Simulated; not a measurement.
# Ge2H6 on ZnS (111), part 3 of 4

Aim: for ZnS, adsorb Ge2H6 from several starts and take the binding apart.

DFT PBE+D3(BJ), scalar-relativistic, plane waves, PAW.

### 4 The lowest end once more, with its density

input.yaml

```yaml
crystal:
  lattice:
    - [7.6016913818, 0.0, 0.0]
    - [-3.8008456909, 6.5832578483, 0.0]
    - [0.0, 0.0, 27.5483994003]
  atoms:
    - { symbol: S, position: [0.5, 0.0, 0.2903979968] }
    - { symbol: S, position: [0.5, 0.5, 0.2903979968] }
    - { symbol: S, position: [0.0, 0.0, 0.2903979968] }
    - { symbol: S, position: [0.0, 0.5, 0.2903979968] }
    - { symbol: Zn, position: [0.1666666667, 0.8333333333, 0.3185609534] }
    - { symbol: Zn, position: [0.1666666667, 0.3333333333, 0.3185609534] }
    - { symbol: Zn, position: [0.6666666667, 0.8333333333, 0.3185609534] }
    - { symbol: Zn, position: [0.6666666667, 0.3333333333, 0.3185609534] }
    - { symbol: S, position: [0.6666666667, 0.8333333333, 0.4030498233] }
    - { symbol: S, position: [0.6666666667, 0.3333333333, 0.4030498233] }
    - { symbol: S, position: [0.1666666667, 0.8333333333, 0.4030498233] }
    - { symbol: S, position: [0.1666666667, 0.3333333333, 0.4030498233] }
    - { symbol: Zn, position: [0.3354130816, 0.6675279108, 0.4268152048] }
    - { symbol: Zn, position: [0.3322246017, 0.1648392767, 0.4298931575] }
    - { symbol: Zn, position: [0.8322602552, 0.6679805086, 0.4270124362] }
    - { symbol: Zn, position: [0.8328731003, 0.1654620435, 0.4277843423] }
    - { symbol: S, position: [0.8551737334, 0.7118460681, 0.5160999563] }
    - { symbol: S, position: [0.837334923, 0.1858342485, 0.5165519263] }
    - { symbol: S, position: [0.3518533917, 0.7128508639, 0.5150024915] }
    - { symbol: S, position: [0.3570906178, 0.2221427452, 0.5682845169] }
    - { symbol: Zn, position: [0.5180359022, 0.5431618822, 0.5377316717] }
    - { symbol: Zn, position: [0.4778785847, 0.0733376752, 0.5119705154] }
    - { symbol: Zn, position: [0.0106952202, 0.5253766906, 0.5249325411] }
    - { symbol: Zn, position: [0.075009678, 0.0698295244, 0.5175266387] }
    - { symbol: Ge, position: [0.4855442088, 0.7699204718, 0.645355639] }
    - { symbol: Ge, position: [0.124422654, 0.5271392135, 0.6486967864] }
    - { symbol: H, position: [0.5271877562, 0.9765325754, 0.6258435097] }
    - { symbol: H, position: [0.5962217465, 0.6904162175, 0.6123437939] }
    - { symbol: H, position: [0.5760449414, 0.7940815709, 0.6966407253] }
    - { symbol: H, position: [0.0266235026, 0.5673651364, 0.6932022478] }
    - { symbol: H, position: [0.0813447267, 0.3071187601, 0.6498023998] }
    - { symbol: H, position: [0.0148857632, 0.5498820915, 0.6035073909] }
basis:
  ecutwfc: 420
kpoints:
  mp_grid: { grid: [3, 3, 1] }
hamiltonian:
  xc: pbe
  dispersion: d3bj
scf:
  occupations: { method: gaussian, width: 0.05 }
output:
  forces: true
  eigenvalues: true
  write_density: true
  volumetric_format: npy
efield:
  axis: 3
  dipole_correction: true
  ramp_width: 0.04
```

On the command line:

```bash
$ dft run input.yaml --threads 4 --pin off --max-ram 10240MiB --backend cpu --events-out ev --progress --plain --runs-dir out
```

Log:

```text
[... 49 lines left out ...]
SCF 1 converged in 17 iterations: F = -59357.140624 eV  dr2 = 5.34e-8
SCF converged after 17 iterations
Free energy (F): -59357.140624 eV
Harris-Foulkes:  -59357.140624 eV  (|F-HF|=5.98e-8)
Internal energy: -59357.116962 eV  (E = F + TS)
E sigma→0 (E₀):  -59357.128793 eV
Entropy (-TS):   -0.023662 eV (-0.739 meV/atom)
Fermi energy:    -0.338229 eV
Dipole field:    D = 0.132971 V/Å  (p = 1.013080 e·Å, saw-weighted, corrected)
Work function:   Φ+ = 3.3001 eV   Φ− = 6.9632 eV
Levels:          The Fermi level and band energies are counted from a zero that moves with the ramp; work functions are not
--- Per-component energies (eV) ---
  E_band       = -2060.897013
  E_kinetic    = 3150.909041
  E_local      = -221321.245041  (includes V_loc(G=0)·N_el)
  E_nonlocal   = 8555.572086
  E_hartree    = 107412.860242
  E_xc         = -3010.912936
  E_vxc        = -1863.554274  (∫ρ·V_xc dr)
  E_paw        = -33179.533349  (= ΣΔE_a)
  E_vpaw       = -5449.093159  (= ΣTr[D̂ρ^β])
  E_aug_tail   = -0.011340  (compensation charges beyond the density's cutoff)
  E_efield     = 0.067355  (sawtooth field / dipole correction)
  E_vefield    = 40.826626  (∫n·V_field dr)
  E_ewald      = 79041.781632
  E_disp       = -6.604652  (pairwise vdW)
  E_smearing   = -0.023662  (= −TS)
  E_closure    = 0.000000  (closes the sum)
  Σ components = -59357.140624   (vs F -59357.140624, Δ=0.00e0)
--- Forces (eV/Å), atoms counted from 1 ---
  atom   1  S     -0.01766259     0.02492772     0.33650212
  atom   2  S      0.00143722    -0.00343263     0.36255145
  atom   3  S      0.01525900     0.02107810     0.32677645
  atom   4  S     -0.00277952    -0.01019019     0.48537246
  atom   5  Zn    -0.00765019     0.12166645    -0.96688144
  atom   6  Zn     0.09660799    -0.06836585    -1.03747195
  atom   7  Zn     0.00563007     0.00558623    -0.93495613
  atom   8  Zn    -0.09977358    -0.06330506    -1.03822783
  atom   9  S      0.00406394     0.11413026     0.50839680
  atom  10  S     -0.24195534    -0.04488033     0.74353805
  atom  11  S     -0.02873622     0.00615210     0.39842596
  atom  12  S      0.27966043    -0.11488847     0.80868185
  atom  13  Zn    -0.00076125    -0.00095140     0.00294105
  atom  14  Zn    -0.00510889     0.00181259    -0.00487680
  atom  15  Zn     0.00168419     0.00228459     0.00091595
  atom  16  Zn     0.00113577    -0.00147616    -0.00276904
  atom  17  S     -0.01256200     0.00692528    -0.00171791
  atom  18  S      0.01165382    -0.00271404     0.00096709
  atom  19  S     -0.00087600     0.00009063     0.00441551
  atom  20  S      0.00028703    -0.00677395    -0.00440640
  atom  21  Zn    -0.00404195     0.00269774    -0.00770152
  atom  22  Zn     0.00174800     0.00017738    -0.00144515
  atom  23  Zn     0.01191815    -0.00727761     0.00666097
  atom  24  Zn    -0.00826266     0.00471893     0.01098073
  atom  25  Ge    -0.02504223     0.02832992    -0.00238519
  atom  26  Ge    -0.00894790    -0.01855361     0.00585880
  atom  27  H      0.01774855    -0.01272625     0.01001270
  atom  28  H     -0.00065445     0.00192954     0.00006568
  atom  29  H      0.01306422     0.01156667     0.00729473
  atom  30  H      0.01506922     0.00792131    -0.00106554
  atom  31  H     -0.00724432    -0.00153690    -0.00263203
  atom  32  H     -0.00491105    -0.00491601    -0.01377670
  max |Σ_I F_I| component: 4.47e-5 eV/Å
--- Band table (eV; the first three rows and the last of 5) ---
  k-point 0: bands = ["-25.9261", "-25.8685", "-25.8558", "-25.8173", "-25.8096", "-25.7741", "-25.7740", "-25.7257", "-25.7219", "-25.6763", "-14.8752", "-14.2366", "-14.2141", "-14.1016", "-13.9214", "-13.6191", "-13.5774", "-13.5251", "-12.1731", "-11.9168", "-11.5678", "-11.4534", "-11.4424", "-10.3059", "-8.6732", "-8.6525", "-8.6030", "-8.5352", "-8.4442", "-8.4193", "-8.3825", "-8.3757", "-8.3115", "-8.2750", "-8.2312", "-8.2150", "-8.1913", "-8.1621", "-8.1210", "-8.0514", "-8.0336", "-8.0154", "-7.9880", "-7.9660", "-7.9014", "-7.8907", "-7.8208", "-7.7957", "-7.7809", "-7.7213", "-7.7160", "-7.6826", "-7.6599", "-7.5394", "-7.5246", "-7.4616", "-7.4535", "-7.4340", "-7.4153", "-7.3990", "-7.3865", "-7.3728", "-7.3620", "-7.3459", "-7.0280", "-6.9374", "-6.8106", "-6.6300", "-6.5741", "-6.4428", "-6.4201", "-6.4188", "-6.4114", "-6.3054", "-6.2961", "-6.2927", "-6.2529", "-6.2508", "-6.2440", "-6.1104", "-6.0900", "-6.0618", "-6.0542", "-6.0491", "-6.0051", "-5.9430", "-5.9384", "-5.9236", "-5.7574", "-5.7355", "-5.6937", "-5.6345", "-5.3838", "-5.2583", "-5.0629", "-4.9530", "-4.9364", "-4.9066", "-4.4561", "-4.4041", "-4.0087", "-3.9572", "-3.8521", "-3.5650", "-3.4980", "-3.4188", "-3.2143", "-3.2091", "-3.0517", "-2.9604", "-2.8677", "-2.7992", "-2.7616", "-2.6706", "-1.8826", "-1.8574", "-1.4897", "-1.2276", "-1.2272", "-1.1902", "-0.8829", "-0.8006", "-0.7937", "-0.4046", "-0.0456", "-0.0441", "0.8317", "1.0117", "1.1488", "1.6081", "1.7013", "1.8393", "1.9556", "2.0225", "2.2806", "2.5054", "2.6770", "2.8591", "2.9174", "3.1532", "3.2623", "3.3102", "3.4242", "3.5438", "3.5796", "3.7896", "3.9171", "4.0878", "4.1930", "4.3313", "4.3711", "4.4628", "4.5413", "4.7295", "4.8211", "4.8849", "5.0703"]
  k-point 1: bands = ["-25.9261", "-25.8685", "-25.8558", "-25.8173", "-25.8096", "-25.7741", "-25.7740", "-25.7257", "-25.7219", "-25.6764", "-14.7399", "-14.2820", "-14.2300", "-14.0730", "-13.9356", "-13.7404", "-13.6212", "-13.5386", "-12.0263", "-11.9074", "-11.6849", "-11.5196", "-11.4471", "-10.3312", "-8.6781", "-8.6654", "-8.6071", "-8.5374", "-8.4385", "-8.4168", "-8.4011", "-8.3690", "-8.3056", "-8.3039", "-8.2457", "-8.2201", "-8.2053", "-8.1733", "-8.1464", "-8.1141", "-8.0480", "-8.0211", "-8.0082", "-7.9591", "-7.8965", "-7.8471", "-7.8415", "-7.7703", "-7.7640", "-7.7442", "-7.7079", "-7.7035", "-7.6364", "-7.5862", "-7.5724", "-7.5448", "-7.4766", "-7.4263", "-7.4223", "-7.4119", "-7.3964", "-7.3927", "-7.3426", "-7.3295", "-6.8666", "-6.6511", "-6.5524", "-6.5143", "-6.4322", "-6.4141", "-6.3850", "-6.3661", "-6.2975", "-6.2886", "-6.2714", "-6.2574", "-6.2377", "-6.1864", "-6.1571", "-6.1031", "-6.0803", "-6.0621", "-6.0534", "-6.0126", "-5.9809", "-5.9714", "-5.9170", "-5.8963", "-5.7934", "-5.7385", "-5.6785", "-5.4071", "-5.2852", "-5.1923", "-4.9939", "-4.7787", "-4.7467", "-4.5866", "-4.5763", "-4.4284", "-4.2717", "-4.2000", "-3.7609", "-3.7057", "-3.6796", "-3.6543", "-3.4761", "-3.4302", "-3.3681", "-3.0471", "-3.0233", "-2.8184", "-2.7527", "-2.7119", "-2.5685", "-2.2013", "-1.9221", "-1.8346", "-1.3389", "-1.0781", "-0.9556", "-0.8252", "-0.7648", "-0.7241", "-0.3732", "-0.3578", "1.0668", "1.3381", "1.4236", "1.6535", "1.7956", "2.1976", "2.3093", "2.4432", "2.6445", "2.7537", "2.9628", "3.0268", "3.2450", "3.4070", "3.4868", "3.6145", "3.7725", "3.8189", "3.9580", "4.0311", "4.1809", "4.2938", "4.3779", "4.4286", "4.5347", "4.5991", "4.7203", "4.7622", "4.8184", "5.0025", "5.1018"]
  k-point 2: bands = ["-25.9261", "-25.8685", "-25.8558", "-25.8173", "-25.8096", "-25.7741", "-25.7740", "-25.7257", "-25.7219", "-25.6764", "-14.7227", "-14.3724", "-14.1520", "-14.0632", "-13.9501", "-13.7599", "-13.5881", "-13.5498", "-12.0255", "-11.9016", "-11.6904", "-11.5055", "-11.4564", "-10.3407", "-8.6913", "-8.6448", "-8.5961", "-8.5363", "-8.4761", "-8.4273", "-8.4065", "-8.3704", "-8.3475", "-8.3046", "-8.2693", "-8.2160", "-8.1914", "-8.1588", "-8.1324", "-8.1027", "-8.0431", "-8.0359", "-8.0058", "-7.9696", "-7.8901", "-7.8518", "-7.8400", "-7.7777", "-7.7560", "-7.7421", "-7.7114", "-7.6952", "-7.6327", "-7.5868", "-7.5633", "-7.5302", "-7.4681", "-7.4473", "-7.4353", "-7.4093", "-7.4004", "-7.3906", "-7.3448", "-7.3217", "-6.8790", "-6.7043", "-6.5283", "-6.5032", "-6.4427", "-6.4247", "-6.3801", "-6.3735", "-6.3108", "-6.2904", "-6.2834", "-6.2418", "-6.2038", "-6.1816", "-6.1344", "-6.0917", "-6.0598", "-6.0555", "-6.0505", "-6.0154", "-5.9997", "-5.9605", "-5.9359", "-5.8532", "-5.7717", "-5.6651", "-5.6141", "-5.5595", "-5.2088", "-5.1859", "-5.0409", "-4.7383", "-4.7136", "-4.6138", "-4.4832", "-4.4153", "-4.2728", "-4.2147", "-3.8662", "-3.7642", "-3.6691", "-3.6361", "-3.5076", "-3.4271", "-3.3124", "-3.1058", "-3.0335", "-2.8032", "-2.7596", "-2.6885", "-2.5582", "-2.2196", "-1.9161", "-1.8301", "-1.3370", "-1.1081", "-0.9551", "-0.8473", "-0.7552", "-0.7322", "-0.3761", "-0.3022", "0.4854", "1.2474", "1.3981", "1.8079", "2.0518", "2.1899", "2.2973", "2.5526", "2.6744", "2.7932", "2.9643", "3.1641", "3.2680", "3.3574", "3.5485", "3.6952", "3.7826", "3.8799", "4.0144", "4.0569", "4.1023", "4.1921", "4.3413", "4.4512", "4.5241", "4.6256", "4.6575", "4.8178", "4.9138", "4.9978", "5.1199"]
  k-point 4: bands = ["-25.9261", "-25.8685", "-25.8558", "-25.8173", "-25.8096", "-25.7741", "-25.7740", "-25.7257", "-25.7219", "-25.6763", "-14.7204", "-14.3828", "-14.1397", "-14.0644", "-13.9523", "-13.7604", "-13.5893", "-13.5477", "-12.0258", "-11.9143", "-11.6888", "-11.5102", "-11.4531", "-10.3149", "-8.6840", "-8.6454", "-8.5974", "-8.5382", "-8.4649", "-8.4304", "-8.4053", "-8.3714", "-8.3586", "-8.3049", "-8.2840", "-8.2128", "-8.1980", "-8.1558", "-8.1226", "-8.1062", "-8.0740", "-8.0319", "-7.9876", "-7.9643", "-7.8890", "-7.8574", "-7.8426", "-7.7821", "-7.7584", "-7.7380", "-7.7080", "-7.6946", "-7.6324", "-7.5854", "-7.5567", "-7.5247", "-7.4706", "-7.4559", "-7.4453", "-7.4121", "-7.3980", "-7.3839", "-7.3457", "-7.3205", "-6.8543", "-6.6783", "-6.5256", "-6.4942", "-6.4395", "-6.4164", "-6.3828", "-6.3668", "-6.3140", "-6.2878", "-6.2777", "-6.2374", "-6.2025", "-6.1797", "-6.1403", "-6.0914", "-6.0641", "-6.0608", "-6.0499", "-6.0317", "-6.0032", "-5.9684", "-5.9403", "-5.8734", "-5.7902", "-5.7100", "-5.6469", "-5.4038", "-5.2799", "-5.1778", "-5.0464", "-4.7379", "-4.7221", "-4.6132", "-4.4895", "-4.4380", "-4.2878", "-4.2255", "-3.8815", "-3.7712", "-3.6904", "-3.6551", "-3.5300", "-3.4120", "-3.2917", "-3.1167", "-3.0402", "-2.7827", "-2.7575", "-2.6893", "-2.5598", "-2.2161", "-1.9163", "-1.8278", "-1.3379", "-1.1244", "-0.9556", "-0.8408", "-0.7598", "-0.7276", "-0.3751", "-0.2919", "0.5097", "1.3645", "1.5518", "1.9345", "2.1199", "2.3448", "2.4765", "2.6042", "2.6776", "2.7904", "2.8542", "3.0062", "3.2058", "3.4001", "3.5662", "3.7128", "3.8086", "3.8771", "3.9690", "4.0622", "4.1537", "4.2147", "4.2764", "4.4376", "4.4974", "4.5831", "4.7237", "4.8223", "4.8360", "4.9856", "5.0380"]
```

It took 25 s on 4 threads of Intel Xeon 6975P-C (Granite Rapids), shared host; peak memory 4 GiB.

Read from this run: work function 3.30 eV (top face), 6.96 eV (bottom face); dipole along +c 1.013 e·Å per cell.

Plane-averaged electrostatic potential energy of an electron across the slab, counted from the Fermi level:

(z (Å), V (eV)): (2.01, 6.96), (2.58, 6.96), (2.87, 6.96), (3.44, 6.96), (4.02, 6.96), (4.30, 6.96), (4.88, 6.96), (5.17, 6.96), (5.74, 6.93), (6.31, 6.75), (6.60, 6.45), (7.17, 3.88), (7.75, -3.27), (8.03, -6.04), (8.61, -7.58), (8.90, -5.03), (9.47, 0.73), (10.04, 2.93), (10.33, 1.12), (10.90, -6.07), (11.48, -10.68), (11.77, -8.91), (12.34, -2.45), (12.91, 1.65), (13.20, 1.05), (13.77, -6.57), (14.06, -9.90), (14.64, -9.46), (15.21, -2.51), (15.50, -0.71), (16.07, 1.11), (16.64, 1.50), (16.93, 0.88), (17.50, -1.40), (18.08, -1.64), (18.37, -0.18), (18.94, 1.79), (19.23, 1.97), (19.80, 3.07), (20.37, 3.26), (20.66, 3.28), (21.24, 3.30), (21.81, 3.30), (22.10, 3.30), (22.67, 3.30), (22.96, 3.30), (23.53, 3.30), (24.10, 3.30), (24.39, 3.30), (24.97, 3.30)

Density in a lattice plane of the grid's cell (edges 7.60 and 27.55 Å, at 0.011 of the third edge), which holds S and Zn and H. It is the smooth density of the valence electrons, not physical close to the nuclei.

Ten even steps from ' ' (0.00 e/Å³) to '@' (1.07 e/Å³):
```
            
            
            
            
            
      ==    
    ==##    
      ##    
::....@@....
@@::::@@::::
            
  ::--  ::--
            
++--::++--::
--    --    
            
            
            
            
            
```
Columns run along the first of these edges and rows up along the second, over one cell in 6 and 20 even steps from the bottom left corner. Atoms in the plane (fractional): S at (0.00, 0.29), S at (0.50, 0.29), Zn at (0.53, 0.52), H at (0.57, 0.69), H at (0.55, 0.60).

(Continued in part 4 of 4.)
